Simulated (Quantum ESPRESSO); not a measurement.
Runs of Quantum ESPRESSO 7.5 on NbAu2. Symmetry: P6/mmm, No. 191, hexagonal system. The conventional cell has a = 4.610 Å, b = 4.610 Å, c = 2.720 Å, α = 90.00°, β = 90.00°, γ = 120.00°. Au (site symmetry -6m2) is surrounded by 5 Au at 2.66 to 2.72 Å and 6 Nb at 2.99 Å. Nb (site symmetry 6/mmm) is surrounded by 2 Nb at 2.72 Å and 12 Au at 2.99 Å. 

```csv
task,level,potentials or basis,cell,k mesh,cutoff (eV),SCF threshold,form of the LDA correlation,symmetry,mesh quality,gap on the mesh (eV),pressure (GPa),V0 of scaled cells (Å³/atom),B0 (GPa)
single point,PBEsol,GBRV 1.5 PBEsol,as given,7 × 7 × 10,612,6e-10 Ry,-,-,not flagged,none,1.2,-,-
equation of state,LDA,GBRV 1.5 LDA,as given,7 × 7 × 10,612,6e-10 Ry,PZ81,-,not flagged,-,-,16.45,223
single point,PBEsol,GBRV 1.5 PBEsol,"atoms moved at random, drawn with an rms of 0.05 Å",7 × 7 × 10,612,6e-10 Ry,-,-,not flagged,none,1.5,-,-
equation of state,PBEsol,GBRV 1.5 PBEsol,as given,7 × 7 × 10,612,6e-10 Ry,-,-,not flagged,-,-,(b),(a)
equation of state,r2SCAN,SG15 PBE 1.2,as given,4 × 4 × 6,952,1e-08 Ry,-,off,coarse,-,-,17.09,203
band structure,PBEsol,GBRV 1.5 PBEsol,as given,7 × 7 × 10,612,6e-10 Ry,-,-,not flagged,none,1.2,-,-
```

Alike in all rows: no spin polarisation; smearing fermi-dirac 0.05 eV.

Estimate the missing entries.

(a) 207; (b) 16.80.

Caveats: some runs use coarse meshes; the cell was scaled at fixed shape and fractional positions, which overstates the stiffness of a crystal with free parameters, most of all of layers and chains (some runs); the potentials were made for another functional, which shifts forces and pressure (some runs); spin-orbit coupling is left out, which moves the levels of the heavy elements (some runs).

A k mesh can miss the band edges, and the runs leave out spin-orbit coupling on Au, Nb.

A gap of «none» marks a metal or a gap under the smearing width.

Wall time of the runs with 3 atoms in the input: PBEsol band structure, 43 s; PBEsol single point (2 runs), 22 to 98 s each; LDA equation of state, 2.5 min; PBEsol equation of state, 2.5 min; r2SCAN equation of state, 17 min. They ran on 2 MPI ranks of Arm Neoverse V2. Launch command of the longest: `OMP_NUM_THREADS=1 mpirun -n 2 pw.x -nk 2 -in pw.in > pw.out`. Each time covers all that its run computed. The hosts were shared with other jobs.
